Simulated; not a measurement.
# C₂H₅BO: single points with varied inputs, part 2 of 2

Gaussian basis; the settings change from run to run.

## (9) r2SCAN/def2-mTZVP

Options: high accuracy.

Contents of in.yaml:

```yaml
crystal:
  periodic: [false, false, false]
  atoms:
    - {symbol: B, position_ang: [-0.624722, 0.992486, -0.708356]}
    - {symbol: C, position_ang: [0.567542, 0.182596, -0.196143]}
    - {symbol: C, position_ang: [0.178736, -0.935558, 0.716613]}
    - {symbol: O, position_ang: [0.679057, -1.206737, -0.550211]}
    - {symbol: H, position_ang: [-1.527061, 0.426957, -1.250007]}
    - {symbol: H, position_ang: [-0.680438, 2.169122, -0.500559]}
    - {symbol: H, position_ang: [1.528076, 0.634998, 0.042449]}
    - {symbol: H, position_ang: [-0.871898, -1.171536, 0.872566]}
    - {symbol: H, position_ang: [0.839309, -1.138728, 1.556648]}
basis:
  gaussian: {orbitals: def2-mTZVP}
hamiltonian: {xc: {name: r2SCAN}}
accuracy: high
output: {forces: true}
```

Run with:

```console
$ dft run in.yaml --threads 2 --pin off --events-out ev --progress --plain --max-ram 4352MiB
```

Log:

```text
Functional definition: r2SCAN
  name "r2SCAN"
  cite "Furness, Kaplan, Ning, Perdew & Sun, J. Phys. Chem. Lett. 11, 8208 (2020) doi:10.1021/acs.jpclett.0c02405"
  cite "Furness, Kaplan, Ning, Perdew & Sun, J. Phys. Chem. Lett. 11, 9248 (2020) doi:10.1021/acs.jpclett.0c03077"
  parent r2scan
  parameter k0 = 0.174
  parameter k1 = 0.065
  parameter a1 = 4.9479
  exchange = r2scan_x(k0 = k0, k1 = k1, a1 = a1)
  correlation = r2scan_c
2054 factors; integrals over basis functions are off by at most 3.8e-9 eV
mean field evaluation 1: about -4870.0223 eV, gradient 4.8e1 eV
mean field evaluation 2: about -4865.6257 eV, gradient 6.6e1 eV
mean field evaluation 4: about -4875.2847 eV, gradient 6.1e0 eV
mean field evaluation 8: about -4875.3502 eV, gradient 1.7e-1 eV
mean field evaluation 16: about -4875.3503 eV, gradient 3.9e-6 eV
mean field -4875.35027437 eV, -179.1658179520 hartree, gradient 6.4e-9 eV, S^2 0.000000; 0 other end points of the search recorded, 0 dependent functions left out
the calculation of the forces begins
reference -4875.35027532 eV, -179.1658179869 hartree; 15, 15 occupied and 81, 81 virtual orbitals, 2054 factors
Total energy: -4875.35027532 eV, -179.1658179869 hartree
Atom 0 at    -0.624722     0.992486    -0.708356 Å, force    -0.032729     0.035411    -0.028287 eV/Å
Atom 1 at     0.567542     0.182596    -0.196143 Å, force    -0.073804     0.625355    -0.032936 eV/Å
Atom 2 at     0.178736    -0.935558     0.716613 Å, force    -0.175216    -0.036517     0.445584 eV/Å
Atom 3 at     0.679057    -1.206737    -0.550211 Å, force     0.192959    -0.580529    -0.511480 eV/Å
Atom 4 at    -1.527061     0.426957    -1.250007 Å, force     0.028161     0.014124     0.027937 eV/Å
Atom 5 at    -0.680438     2.169122    -0.500559 Å, force     0.004390    -0.035552    -0.006589 eV/Å
Atom 6 at     1.528076     0.634998     0.042449 Å, force     0.080006     0.020540     0.033535 eV/Å
Atom 7 at    -0.871898    -1.171536     0.872566 Å, force    -0.055999    -0.032873     0.018556 eV/Å
Atom 8 at     0.839309    -1.138728     1.556648 Å, force     0.032232    -0.009960     0.053680 eV/Å
Dipole moment:     0.005358     0.114019     0.339858 e Å
```

It took 6 s on 2 threads of AMD EPYC 7R43, shared host; peak memory 0.31 GiB.

Largest force 0.797 eV/Å, dipole 1.72 D.

## (10) B3LYP/def2-TZVPD

Set apart from the defaults: charge -1, multiplicity 2.

Changes to in.yaml since step 9:

```diff
@@ -13,5 +13,6 @@
 basis:
-  gaussian: {orbitals: def2-mTZVP}
-hamiltonian: {xc: {name: r2SCAN}}
-accuracy: high
+  gaussian: {orbitals: def2-TZVPD}
+total_charge: -1
+magnetization: {spin_polarized: true, initial_magnetization: 1}
+hamiltonian: {xc: {name: B3LYP}}
 output: {forces: true}
```

Launched as before.

Log:

```text
Functional definition: B3LYP
  name "B3LYP"
  cite "Stephens, Devlin, Chabalowski & Frisch, J. Phys. Chem. 98, 11623 (1994) doi:10.1021/j100096a001"
  cite "Becke, Phys. Rev. A 38, 3098 (1988) doi:10.1103/PhysRevA.38.3098"
  cite "Lee, Yang & Parr, Phys. Rev. B 37, 785 (1988) doi:10.1103/PhysRevB.37.785"
  cite "Vosko, Wilk & Nusair, Can. J. Phys. 58, 1200 (1980) doi:10.1139/p80-159"
  parameter a0 = 0.2
  parameter ax = 0.72
  parameter ac = 0.81
  exchange = (1 - a0 - ax)*slater_x + ax*b88_x + a0*exact_x
  correlation = (1 - ac)*vwn_rpa_c + ac*lyp_c
952 factors; their error is unknown
mean field evaluation 1: about -4874.9210 eV, gradient 2.5e1 eV
mean field evaluation 2: about -4868.3168 eV, gradient 3.9e1 eV
mean field evaluation 4: about -4878.7260 eV, gradient 2.9e0 eV
mean field evaluation 8: about -4878.7731 eV, gradient 2.0e-1 eV
mean field evaluation 16: about -4878.7557 eV, gradient 3.8e-4 eV
mean field evaluation 32: about -4877.8359 eV, gradient 4.1e0 eV
mean field -4878.75571571 eV, -179.2909656128 hartree, gradient 2.1e-5 eV, S^2 0.753058; 6 other end points of the search recorded, 0 dependent functions left out
the calculation of the forces begins
reference -4878.75599137 eV, -179.2909757434 hartree; 16, 15 occupied and 180, 181 virtual orbitals, 952 factors
Total energy: -4878.75599137 eV, -179.2909757434 hartree
Atom 0 at    -0.624722     0.992486    -0.708356 Å, force    -0.194081     0.816149    -0.802988 eV/Å
Atom 1 at     0.567542     0.182596    -0.196143 Å, force    -0.780315     0.283426     0.705033 eV/Å
Atom 2 at     0.178736    -0.935558     0.716613 Å, force     0.234315     0.045051     0.749457 eV/Å
Atom 3 at     0.679057    -1.206737    -0.550211 Å, force     0.629042    -1.080302    -1.017977 eV/Å
Atom 4 at    -1.527061     0.426957    -1.250007 Å, force    -0.231245    -0.120321    -0.020636 eV/Å
Atom 5 at    -0.680438     2.169122    -0.500559 Å, force     0.004965     0.276504     0.008917 eV/Å
Atom 6 at     1.528076     0.634998     0.042449 Å, force     0.161584     0.006851     0.066338 eV/Å
Atom 7 at    -0.871898    -1.171536     0.872566 Å, force    -0.001812     0.139968     0.030656 eV/Å
Atom 8 at     0.839309    -1.138728     1.556648 Å, force     0.177549    -0.367325     0.281199 eV/Å
Dipole moment:     0.538227    -0.632959     0.550684 e Å
```

Run time: 9.5 s. Hardware: 2 threads of AMD EPYC 7R43, shared host; peak memory 0.5 GiB.

Largest force 1.612 eV/Å, ⟨S²⟩ 0.753.

## (11) The runs in one table

```tsv
level	charge	multiplicity	geometry	functions	energy (eV)	time
B2GP-PLYP/def2-TZVPD	-1	2	shaken, point charge	196	-4879.562	16 s
PBE0-DH/def2-TZVP	0	1	relaxed	154	-4872.861	4.3 s
BLYP/ANO-RCC-VTZP	0	3	shaken	190	-4875.274	67 s
B97M-V/def2-mTZVP	0	1	relaxed	96	-4877.912	2.7 s
B97M-V/cc-pVDZ	0	1	relaxed	81	-4876.679	2.7 s
CAM-B3LYP/6-31G*	0	1	relaxed, point charge	70	-4874.338	1.1 s
B97/aug-cc-pVDZ	0	1	relaxed	137	-4878.076	12 s
r2SCAN/def2-mTZVP	0	1	relaxed	96	-4875.350	6 s
B3LYP/def2-TZVPD	-1	2	relaxed	196	-4878.756	9.5 s
```

## (12) Summary of results

What follows sums up all 2 parts.

| quantity | value |
| --- | --- |
| runs | 9 |
| quickest | CAM-B3LYP/6-31G*, 1.1 s |
| slowest | BLYP/ANO-RCC-VTZP, 67 s |
| spread of total energies, same state and geometry | 5.2 eV |
| dipole, same state and geometry | 1.63 to 1.75 D |

What this shows: BLYP/ANO-RCC-VTZP took 61 times as long as CAM-B3LYP/6-31G*. The jobs differ in tasks and options as well as level. The totals spread over 5 eV; they can't be compared across methods or bases. At the PBE0-D4/def2-TZVP geometry and in the same state, runs without warnings or point charges leave forces up to 0.98 eV/Å (B97/aug-cc-pVDZ). At that geometry and state the dipole changes by 7 % between the lowest and highest value.
